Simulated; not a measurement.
# C₂H₁₂BNSi₂: one molecule under many settings

How do the results and run time of C₂H₁₂BNSi₂ respond when the settings are drawn wide?

Computed with an electronic-structure code, Gaussian basis. Level: the settings change from run to run.

1 further run of the same task is left out (it didn't finish). Runs told in other sessions of the task aren't counted.

### Step 1. The geometry

The structure was relaxed beforehand with PBE0-D4 in a triple-zeta def2 set.

SMILES `BN([SiH3])[SiH](C)C`, 18 atoms, charge 0, spin multiplicity 1.

Atoms are counted from 1 here; the program's logs count them from 0.

Bond lengths: B1–N2 1.406 Å, B1–H7 1.199 Å, B1–H8 1.203 Å, N2–Si3 1.748 Å, N2–Si4 1.768 Å, Si3–H9 1.487 Å, Si3–H10 1.482 Å, Si3–H11 1.487 Å, Si4–C5 1.862 Å, Si4–C6 1.862 Å, Si4–H12 1.493 Å, C5–H13 1.092 Å, C5–H14 1.093 Å, C5–H15 1.093 Å, C6–H16 1.093 Å, C6–H17 1.093 Å, C6–H18 1.092 Å. Angles: N2–B1–H7 120.7°, N2–B1–H8 119.5°, H7–B1–H8 119.8°, B1–N2–Si3 122.0°, B1–N2–Si4 118.9°, Si3–N2–Si4 119.1°, N2–Si3–H9 110.1°, N2–Si3–H10 109.0°, N2–Si3–H11 110.1°, H9–Si3–H10 109.9°, H9–Si3–H11 107.9°, H10–Si3–H11 109.9°, N2–Si4–C5 110.3°, N2–Si4–C6 110.3°, N2–Si4–H12 104.8°, C5–Si4–C6 112.1°, C5–Si4–H12 109.6°, C6–Si4–H12 109.6° and more.

### Step 2. rPW86-PBE/x2c-TZVPPall

This run has coordinates scaled by 1.05, density fitting with cc-pVTZ-jkfit, high accuracy.

in.yaml reads:

```yaml
crystal:
  periodic: [false, false, false]
  atoms:
    - {symbol: B, position_ang: [0.002352, 1.091261, 1.728008]}
    - {symbol: N, position_ang: [-0.135101, -0.188876, 1.006622]}
    - {symbol: Si, position_ang: [-0.482141, -1.765881, 1.879338]}
    - {symbol: Si, position_ang: [0.048929, -0.202291, -0.840135]}
    - {symbol: C, position_ang: [-1.336032, 0.901947, -1.667838]}
    - {symbol: C, position_ang: [1.847280, 0.374003, -1.346425]}
    - {symbol: H, position_ang: [-0.115899, 1.139356, 2.980679]}
    - {symbol: H, position_ang: [0.241231, 2.148316, 1.078653]}
    - {symbol: H, position_ang: [-1.818637, -2.383743, 1.359858]}
    - {symbol: H, position_ang: [-0.586089, -1.486481, 3.406868]}
    - {symbol: H, position_ang: [0.659933, -2.794134, 1.603362]}
    - {symbol: H, position_ang: [-0.157821, -1.700321, -1.253331]}
    - {symbol: H, position_ang: [-2.381731, 0.535886, -1.370979]}
    - {symbol: H, position_ang: [-1.256110, 0.863442, -2.812252]}
    - {symbol: H, position_ang: [-1.233167, 1.996569, -1.339580]}
    - {symbol: H, position_ang: [2.038001, 1.453959, -1.009015]}
    - {symbol: H, position_ang: [1.983410, 0.326493, -2.485198]}
    - {symbol: H, position_ang: [2.642217, -0.297534, -0.864034]}
basis:
  gaussian: {orbitals: x2c-TZVPPall, fitting: {mean_field: cc-pVTZ-jkfit}}
hamiltonian: {xc: {name: rPW86-PBE}}
accuracy: high
output: {forces: true}
```

On the command line:

```
$ dft run in.yaml --threads 4 --pin off --events-out ev --progress --plain --max-ram 11315MiB
```

Output, cut to the lines that bear on the results:

```text
Functional definition: rPW86-PBE
  name "rPW86-PBE"
  cite "Murray, Lee & Langreth, J. Chem. Theory Comput. 5, 2754 (2009) doi:10.1021/ct900365q"
  cite "Perdew, Burke & Ernzerhof, Phys. Rev. Lett. 77, 3865 (1996) doi:10.1103/PhysRevLett.77.3865"
  parent pbe
[...]
918 factors; integrals over basis functions are off by at most 9.9e-1 eV
[...]
mean field -20257.32420352 eV, -744.4429335720 hartree, gradient 1.5e-8 eV, S^2 0.000000; 0 other end points of the search recorded, 0 dependent functions left out
[...]
reference -20257.32422319 eV, -744.4429342946 hartree; 32, 32 occupied and 344, 344 virtual orbitals, 918 factors
Total energy: -20257.32422319 eV, -744.4429342946 hartree
Relativity: scalar
Atom 0 at     0.002352     1.091261     1.728008 Å, force    -0.079571    -0.707250    -0.361466 eV/Å
Atom 1 at    -0.135101    -0.188876     1.006622 Å, force     0.075678     0.703124     0.393735 eV/Å
Atom 2 at    -0.482141    -1.765881     1.879338 Å, force     0.035564     0.171952    -0.075948 eV/Å
Atom 3 at     0.048929    -0.202291    -0.840135 Å, force    -0.020568    -0.044128     0.130626 eV/Å
Atom 4 at    -1.336032     0.901947    -1.667838 Å, force    -0.293964     0.258280    -0.158900 eV/Å
Atom 5 at     1.847280     0.374003    -1.346425 Å, force     0.385771     0.145269    -0.091323 eV/Å
Atom 6 at    -0.115899     1.139356     2.980679 Å, force     0.107540    -0.098822    -1.229141 eV/Å
Atom 7 at     0.241231     2.148316     1.078653 Å, force    -0.232556    -1.057629     0.587034 eV/Å
Atom 8 at    -1.818637    -2.383743     1.359858 Å, force     0.913244     0.437454     0.343092 eV/Å
Atom 9 at    -0.586089    -1.486481     3.406868 Å, force     0.078013    -0.163432    -1.068187 eV/Å
Atom 10 at     0.659933    -2.794134     1.603362 Å, force    -0.773099     0.716961     0.177653 eV/Å
Atom 11 at    -0.157821    -1.700321    -1.253331 Å, force     0.137751     1.006155     0.288880 eV/Å
Atom 12 at    -2.381731     0.535886    -1.370979 Å, force     1.337380     0.458280    -0.371182 eV/Å
Atom 13 at    -1.256110     0.863442    -2.812252 Å, force    -0.086553     0.037758     1.446373 eV/Å
Atom 14 at    -1.233167     1.996569    -1.339580 Å, force    -0.128801    -1.393929    -0.413400 eV/Å
Atom 15 at     2.038001     1.453959    -1.009015 Å, force    -0.245803    -1.374199    -0.425414 eV/Å
Atom 16 at     1.983410     0.326493    -2.485198 Å, force    -0.188728     0.054422     1.436385 eV/Å
Atom 17 at     2.642217    -0.297534    -0.864034 Å, force    -1.021298     0.849732    -0.608817 eV/Å
Dipole moment:     0.021112    -0.037525    -0.268074 e Å
```

Wall time 29 s (4 threads of Arm Neoverse V1, shared host); peak memory 1.1 GiB.

Largest force 1.462 eV/Å, dipole 1.30 D.

### Step 3. CAM-B3LYP/6-31G

Options: D3(BJ) dispersion.

in.yaml reads:

```yaml
crystal:
  periodic: [false, false, false]
  atoms:
    - {symbol: B, position_ang: [0.002240, 1.039297, 1.645722]}
    - {symbol: N, position_ang: [-0.128667, -0.179882, 0.958687]}
    - {symbol: Si, position_ang: [-0.459182, -1.681792, 1.789845]}
    - {symbol: Si, position_ang: [0.046599, -0.192658, -0.800129]}
    - {symbol: C, position_ang: [-1.272411, 0.858997, -1.588417]}
    - {symbol: C, position_ang: [1.759314, 0.356193, -1.282310]}
    - {symbol: H, position_ang: [-0.110380, 1.085101, 2.838742]}
    - {symbol: H, position_ang: [0.229744, 2.046015, 1.027289]}
    - {symbol: H, position_ang: [-1.732036, -2.270231, 1.295103]}
    - {symbol: H, position_ang: [-0.558180, -1.415696, 3.244636]}
    - {symbol: H, position_ang: [0.628507, -2.661080, 1.527011]}
    - {symbol: H, position_ang: [-0.150305, -1.619353, -1.193649]}
    - {symbol: H, position_ang: [-2.268315, 0.510368, -1.305694]}
    - {symbol: H, position_ang: [-1.196295, 0.822325, -2.678335]}
    - {symbol: H, position_ang: [-1.174445, 1.901494, -1.275790]}
    - {symbol: H, position_ang: [1.940954, 1.384723, -0.960967]}
    - {symbol: H, position_ang: [1.888962, 0.310946, -2.366855]}
    - {symbol: H, position_ang: [2.516397, -0.283366, -0.822889]}
basis:
  gaussian: {orbitals: 6-31G}
hamiltonian: {xc: {name: CAM-B3LYP}, dispersion: d3bj}
output: {forces: true}
```

Launched as before.

Output, cut to the lines that bear on the results:

```text
Functional definition: CAM-B3LYP
  name "CAM-B3LYP"
  cite "Yanai, Tew & Handy, Chem. Phys. Lett. 393, 51 (2004) doi:10.1016/j.cplett.2004.06.011"
  cite "Iikura, Tsuneda, Yanai & Hirao, J. Chem. Phys. 115, 3540 (2001) doi:10.1063/1.1383587"
  cite "Becke, Phys. Rev. A 38, 3098 (1988) doi:10.1103/PhysRevA.38.3098"
  cite "Lee, Yang & Parr, Phys. Rev. B 37, 785 (1988) doi:10.1103/PhysRevB.37.785"
  cite "Vosko, Wilk & Nusair, Can. J. Phys. 58, 1200 (1980) doi:10.1139/p80-159"
[...]
  # Exact exchange under (alpha + beta erf(omega r))/r, Becke's under what is left of 1/r.
[...]
1176 factors; integrals over basis functions are off by at most 2.4e-4 eV
517 factors; integrals over basis functions are off by at most 5.6e-6 eV
[...]
mean field -20186.87297096 eV, -741.8538985289 hartree, gradient 4.2e-5 eV, S^2 0.000000; 0 other end points of the search recorded, 0 dependent functions left out
[...]
Atom 8 at    -1.732036    -2.270231     1.295103 Å, force    -0.196041    -0.122321    -0.057108 eV/Å
Atom 9 at    -0.558180    -1.415696     3.244636 Å, force    -0.019324     0.003733     0.203077 eV/Å
Atom 10 at     0.628507    -2.661080     1.527011 Å, force     0.153992    -0.179907    -0.022304 eV/Å
Atom 11 at    -0.150305    -1.619353    -1.193649 Å, force    -0.023391    -0.193780    -0.086686 eV/Å
Atom 12 at    -2.268315     0.510368    -1.305694 Å, force    -0.032620     0.009107     0.006737 eV/Å
Atom 13 at    -1.196295     0.822325    -2.678335 Å, force    -0.016763     0.013929    -0.043094 eV/Å
Atom 14 at    -1.174445     1.901494    -1.275790 Å, force    -0.013750     0.029972     0.009515 eV/Å
Atom 15 at     1.940954     1.384723    -0.960967 Å, force     0.020442     0.024539     0.013279 eV/Å
Atom 16 at     1.888962     0.310946    -2.366855 Å, force     0.028602     0.006544    -0.038077 eV/Å
Atom 17 at     2.516397    -0.283366    -0.822889 Å, force     0.032104    -0.001641     0.013450 eV/Å
Dipole moment:     0.012711    -0.076720    -0.248451 e Å
```

It took 2.5 s on 4 threads of Arm Neoverse V1, shared host; peak memory 0.26 GiB.

Largest force 1.103 eV/Å, dipole 1.25 D.

### Step 4. B3LYP/cc-pVDZ

Set apart from the defaults: finite nuclei, relativity set to scalar.

in.yaml, as its differences from that of step 3:

```diff
@@ -22,4 +22,4 @@
 basis:
-  gaussian: {orbitals: 6-31G}
-hamiltonian: {xc: {name: CAM-B3LYP}, dispersion: d3bj}
+  gaussian: {orbitals: cc-pVDZ, nuclear_model: gaussian}
+hamiltonian: {xc: {name: B3LYP}, pseudopotentials: {relativity: scalar}}
 output: {forces: true}
```

Same command.

Output, cut to the lines that bear on the results:

```text
Functional definition: B3LYP
  name "B3LYP"
  cite "Stephens, Devlin, Chabalowski & Frisch, J. Phys. Chem. 98, 11623 (1994) doi:10.1021/j100096a001"
  cite "Becke, Phys. Rev. A 38, 3098 (1988) doi:10.1103/PhysRevA.38.3098"
  cite "Lee, Yang & Parr, Phys. Rev. B 37, 785 (1988) doi:10.1103/PhysRevB.37.785"
  cite "Vosko, Wilk & Nusair, Can. J. Phys. 58, 1200 (1980) doi:10.1139/p80-159"
[...]
1411 factors; integrals over basis functions are off by at most 1.0e-3 eV
[...]
mean field -20225.80822554 eV, -743.2847427432 hartree, gradient 8.7e-5 eV, S^2 0.000000; 0 other end points of the search recorded, 0 dependent functions left out
[...]
reference -20225.80855116 eV, -743.2847547099 hartree; 32, 32 occupied and 120, 120 virtual orbitals, 1411 factors
Total energy: -20225.80855116 eV, -743.2847547099 hartree
Relativity: scalar
[...]
Atom 8 at    -1.732036    -2.270231     1.295103 Å, force    -0.149550    -0.078597    -0.050474 eV/Å
Atom 9 at    -0.558180    -1.415696     3.244636 Å, force    -0.014569     0.008439     0.163179 eV/Å
Atom 10 at     0.628507    -2.661080     1.527011 Å, force     0.123539    -0.123426    -0.023229 eV/Å
Atom 11 at    -0.150305    -1.619353    -1.193649 Å, force    -0.016982    -0.138451    -0.059641 eV/Å
Atom 12 at    -2.268315     0.510368    -1.305694 Å, force    -0.303181    -0.097192     0.076453 eV/Å
Atom 13 at    -1.196295     0.822325    -2.678335 Å, force     0.015199    -0.008242    -0.326846 eV/Å
Atom 14 at    -1.174445     1.901494    -1.275790 Å, force     0.020458     0.301408     0.080547 eV/Å
Atom 15 at     1.940954     1.384723    -0.960967 Å, force     0.061652     0.294857     0.085137 eV/Å
Atom 16 at     1.888962     0.310946    -2.366855 Å, force     0.047054    -0.013318    -0.323194 eV/Å
Atom 17 at     2.516397    -0.283366    -0.822889 Å, force     0.235480    -0.186595     0.130881 eV/Å
Dipole moment:     0.024140    -0.020313    -0.269719 e Å
```

It took 3.5 s on 4 threads of Arm Neoverse V1, shared host; peak memory 0.41 GiB.

Largest force 0.802 eV/Å, dipole 1.30 D.

### Step 5. BHLYP/6-31G*

This run has atoms shaken by 0.15 Å, finite nuclei.

in.yaml reads:

```yaml
crystal:
  periodic: [false, false, false]
  atoms:
    - {symbol: B, position_ang: [0.069183, 0.858967, 1.577575]}
    - {symbol: N, position_ang: [-0.355362, 0.084897, 0.993589]}
    - {symbol: Si, position_ang: [-0.446114, -1.484901, 1.837209]}
    - {symbol: Si, position_ang: [0.280079, -0.432059, -0.682517]}
    - {symbol: C, position_ang: [-1.358580, 0.896812, -1.545638]}
    - {symbol: C, position_ang: [1.812123, 0.288905, -1.459066]}
    - {symbol: H, position_ang: [-0.143303, 1.109643, 2.844231]}
    - {symbol: H, position_ang: [0.078075, 2.056691, 1.061819]}
    - {symbol: H, position_ang: [-1.705713, -2.187270, 1.278362]}
    - {symbol: H, position_ang: [-0.516953, -1.589674, 3.428664]}
    - {symbol: H, position_ang: [0.495324, -2.873676, 1.305605]}
    - {symbol: H, position_ang: [-0.081971, -1.698216, -0.999236]}
    - {symbol: H, position_ang: [-2.405829, 0.353489, -1.309685]}
    - {symbol: H, position_ang: [-0.999870, 0.886180, -2.757423]}
    - {symbol: H, position_ang: [-1.210079, 1.867595, -1.066307]}
    - {symbol: H, position_ang: [1.737466, 1.294043, -1.053726]}
    - {symbol: H, position_ang: [1.967343, 0.196818, -2.038047]}
    - {symbol: H, position_ang: [2.509647, -0.181844, -1.083164]}
basis:
  gaussian: {orbitals: "6-31G*", nuclear_model: gaussian}
hamiltonian: {xc: {name: BHLYP}}
output: {forces: true}
```

The command is unchanged.

Output, cut to the lines that bear on the results:

```text
Functional definition: BHLYP
  name "BHLYP"
  cite "Becke, J. Chem. Phys. 98, 1372 (1993) doi:10.1063/1.464304"
  cite "Becke, Phys. Rev. A 38, 3098 (1988) doi:10.1103/PhysRevA.38.3098"
  cite "Lee, Yang & Parr, Phys. Rev. B 37, 785 (1988) doi:10.1103/PhysRevB.37.785"
[...]
1276 factors; integrals over basis functions are off by at most 9.0e-4 eV
[...]
mean field -20166.54874249 eV, -741.1069969089 hartree, gradient 5.7e-5 eV, S^2 0.000000; 0 other end points of the search recorded, 0 dependent functions left out
[...]
reference -20166.54894495 eV, -741.1070043492 hartree; 32, 32 occupied and 90, 90 virtual orbitals, 1276 factors
Total energy: -20166.54894495 eV, -741.1070043492 hartree
Atom 0 at     0.069183     0.858967     1.577575 Å, force    11.722222    33.187761    22.049192 eV/Å
Atom 1 at    -0.355362     0.084897     0.993589 Å, force   -10.596053   -32.776972   -20.732980 eV/Å
[...]
Atom 8 at    -1.705713    -2.187270     1.278362 Å, force     0.623233     0.835314     0.599767 eV/Å
Atom 9 at    -0.516953    -1.589674     3.428664 Å, force     0.322923     0.655843    -1.990413 eV/Å
Atom 10 at     0.495324    -2.873676     1.305605 Å, force    -0.655587     2.847537     0.837261 eV/Å
Atom 11 at    -0.081971    -1.698216    -0.999236 Å, force    -0.444361    -2.897003    -0.107892 eV/Å
Atom 12 at    -2.405829     0.353489    -1.309685 Å, force     2.683110     1.698393    -0.913460 eV/Å
Atom 13 at    -0.999870     0.886180    -2.757423 Å, force    -1.807495     0.376610     3.579821 eV/Å
Atom 14 at    -1.210079     1.867595    -1.066307 Å, force    -0.322699    -0.334038    -0.331329 eV/Å
Atom 15 at     1.737466     1.294043    -1.053726 Å, force     0.701022     0.000240    -0.757380 eV/Å
Atom 16 at     1.967343     0.196818    -2.038047 Å, force    19.608143   -11.887686   -84.014839 eV/Å
Atom 17 at     2.509647    -0.181844    -1.083164 Å, force     7.427286    -3.971786     4.914967 eV/Å
Dipole moment:     0.499217    -0.459441    -0.230604 e Å
```

Run time: 2.8 s. Hardware: 4 threads of Arm Neoverse V1, shared host; peak memory 0.29 GiB.

Largest force 87.314 eV/Å, dipole 3.44 D.

### Step 6. r2SCANh/def2-TZVPD

This run has unrestricted orbitals, a point charge of -1.00 e beside it, D3(BJ) dispersion.

in.yaml reads:

```yaml
crystal:
  periodic: [false, false, false]
  atoms:
    - {symbol: B, position_ang: [0.002240, 1.039297, 1.645722]}
    - {symbol: N, position_ang: [-0.128667, -0.179882, 0.958687]}
    - {symbol: Si, position_ang: [-0.459182, -1.681792, 1.789845]}
    - {symbol: Si, position_ang: [0.046599, -0.192658, -0.800129]}
    - {symbol: C, position_ang: [-1.272411, 0.858997, -1.588417]}
    - {symbol: C, position_ang: [1.759314, 0.356193, -1.282310]}
    - {symbol: H, position_ang: [-0.110380, 1.085101, 2.838742]}
    - {symbol: H, position_ang: [0.229744, 2.046015, 1.027289]}
    - {symbol: H, position_ang: [-1.732036, -2.270231, 1.295103]}
    - {symbol: H, position_ang: [-0.558180, -1.415696, 3.244636]}
    - {symbol: H, position_ang: [0.628507, -2.661080, 1.527011]}
    - {symbol: H, position_ang: [-0.150305, -1.619353, -1.193649]}
    - {symbol: H, position_ang: [-2.268315, 0.510368, -1.305694]}
    - {symbol: H, position_ang: [-1.196295, 0.822325, -2.678335]}
    - {symbol: H, position_ang: [-1.174445, 1.901494, -1.275790]}
    - {symbol: H, position_ang: [1.940954, 1.384723, -0.960967]}
    - {symbol: H, position_ang: [1.888962, 0.310946, -2.366855]}
    - {symbol: H, position_ang: [2.516397, -0.283366, -0.822889]}
basis:
  gaussian: {orbitals: def2-TZVPD, point_charges: [{charge: -1.00, position_ang: [5.309, -0.777, 0.541]}]}
magnetization: {spin_polarized: true, initial_magnetization: 0}
hamiltonian: {xc: {name: r2SCANh}, dispersion: d3bj}
```

The command is unchanged.

Output, cut to the lines that bear on the results:

```text
Warning: the engine holds no damping parameters fitted to this dispersion correction and functional, so the run takes those fitted to r2scanh beside the three-body term, which d3bj leaves out (hamiltonian.dispersion, under Limitations)
Functional definition: r2SCANh
  name "r2SCANh"
  cite "Bursch, Neugebauer, Ehlert & Grimme, J. Chem. Phys. 156, 134105 (2022) doi:10.1063/5.0086040"
  cite "Furness, Kaplan, Ning, Perdew & Sun, J. Phys. Chem. Lett. 11, 8208 (2020) doi:10.1021/acs.jpclett.0c02405"
  cite "Furness, Kaplan, Ning, Perdew & Sun, J. Phys. Chem. Lett. 11, 9248 (2020) doi:10.1021/acs.jpclett.0c03077"
  parent r2scan
[...]
1854 factors; their error is unknown
[...]
mean field -20191.80916587 eV, -742.0353003458 hartree, gradient 1.9e-5 eV, S^2 0.000000; 0 other end points of the search recorded, 0 dependent functions left out
reference -20191.80918948 eV, -742.0353012136 hartree; 32, 32 occupied and 310, 310 virtual orbitals, 1854 factors
Total energy: -20191.96135039 eV, -742.0408930240 hartree
```

Run time: 29 s. Hardware: 4 threads of Arm Neoverse V1, shared host; peak memory 1.8 GiB.

⟨S²⟩ 0.000.

### Step 7. wB97X-V/STO-3G

This run has coordinates scaled by 1.05, relativity set to none.

in.yaml reads:

```yaml
crystal:
  periodic: [false, false, false]
  atoms:
    - {symbol: B, position_ang: [0.002352, 1.091261, 1.728008]}
    - {symbol: N, position_ang: [-0.135101, -0.188876, 1.006622]}
    - {symbol: Si, position_ang: [-0.482141, -1.765881, 1.879338]}
    - {symbol: Si, position_ang: [0.048929, -0.202291, -0.840135]}
    - {symbol: C, position_ang: [-1.336032, 0.901947, -1.667838]}
    - {symbol: C, position_ang: [1.847280, 0.374003, -1.346425]}
    - {symbol: H, position_ang: [-0.115899, 1.139356, 2.980679]}
    - {symbol: H, position_ang: [0.241231, 2.148316, 1.078653]}
    - {symbol: H, position_ang: [-1.818637, -2.383743, 1.359858]}
    - {symbol: H, position_ang: [-0.586089, -1.486481, 3.406868]}
    - {symbol: H, position_ang: [0.659933, -2.794134, 1.603362]}
    - {symbol: H, position_ang: [-0.157821, -1.700321, -1.253331]}
    - {symbol: H, position_ang: [-2.381731, 0.535886, -1.370979]}
    - {symbol: H, position_ang: [-1.256110, 0.863442, -2.812252]}
    - {symbol: H, position_ang: [-1.233167, 1.996569, -1.339580]}
    - {symbol: H, position_ang: [2.038001, 1.453959, -1.009015]}
    - {symbol: H, position_ang: [1.983410, 0.326493, -2.485198]}
    - {symbol: H, position_ang: [2.642217, -0.297534, -0.864034]}
basis:
  gaussian: {orbitals: STO-3G}
hamiltonian: {xc: {name: wB97X-V}, pseudopotentials: {relativity: none}}
output: {forces: true}
```

Launched as before.

Output, cut to the lines that bear on the results:

```text
Functional definition: wB97X-V
  name "wB97X-V"
  cite "Mardirossian & Head-Gordon, Phys. Chem. Chem. Phys. 16, 9904 (2014) doi:10.1039/C3CP54374A"
  cite "Becke, J. Chem. Phys. 107, 8554 (1997) doi:10.1063/1.475007"
  cite "Vydrov & Van Voorhis, J. Chem. Phys. 133, 244103 (2010) doi:10.1063/1.3521275"
[...]
      + integral(e_c_pw_opposite_spin*poly(b97_u_opposite, cos0, cos1)) + vv10(b, c)
639 factors; integrals over basis functions are off by at most 4.6e-5 eV
283 factors; integrals over basis functions are off by at most 2.2e-6 eV
[...]
mean field -19953.80304567 eV, -733.2887367548 hartree, gradient 7.9e-5 eV, S^2 0.000000; 0 other end points of the search recorded, 0 dependent functions left out
[...]
reference -19953.80304398 eV, -733.2887366927 hartree; 32, 32 occupied and 18, 18 virtual orbitals, 639 factors
Total energy: -19953.80304398 eV, -733.2887366927 hartree
[...]
Atom 8 at    -1.818637    -2.383743     1.359858 Å, force     2.150207     1.059908     0.789162 eV/Å
Atom 9 at    -0.586089    -1.486481     3.406868 Å, force     0.170898    -0.444142    -2.484813 eV/Å
Atom 10 at     0.659933    -2.794134     1.603362 Å, force    -1.807528     1.715365     0.400745 eV/Å
Atom 11 at    -0.157821    -1.700321    -1.253331 Å, force     0.349974     2.489964     0.625416 eV/Å
Atom 12 at    -2.381731     0.535886    -1.370979 Å, force     1.693310     0.593753    -0.475865 eV/Å
Atom 13 at    -1.256110     0.863442    -2.812252 Å, force    -0.120813     0.053849     1.865499 eV/Å
Atom 14 at    -1.233167     1.996569    -1.339580 Å, force    -0.185685    -1.779313    -0.536285 eV/Å
Atom 15 at     2.038001     1.453959    -1.009015 Å, force    -0.292247    -1.761333    -0.547355 eV/Å
Atom 16 at     1.983410     0.326493    -2.485198 Å, force    -0.233367     0.072111     1.854713 eV/Å
Atom 17 at     2.642217    -0.297534    -0.864034 Å, force    -1.287578     1.088446    -0.776200 eV/Å
Dipole moment:    -0.024816    -0.320991    -0.275935 e Å
```

Run time: 5.5 s. Hardware: 4 threads of Arm Neoverse V1, shared host.

Largest force 2.591 eV/Å, dipole 2.04 D.

(Part 1 of 2 ends here.)
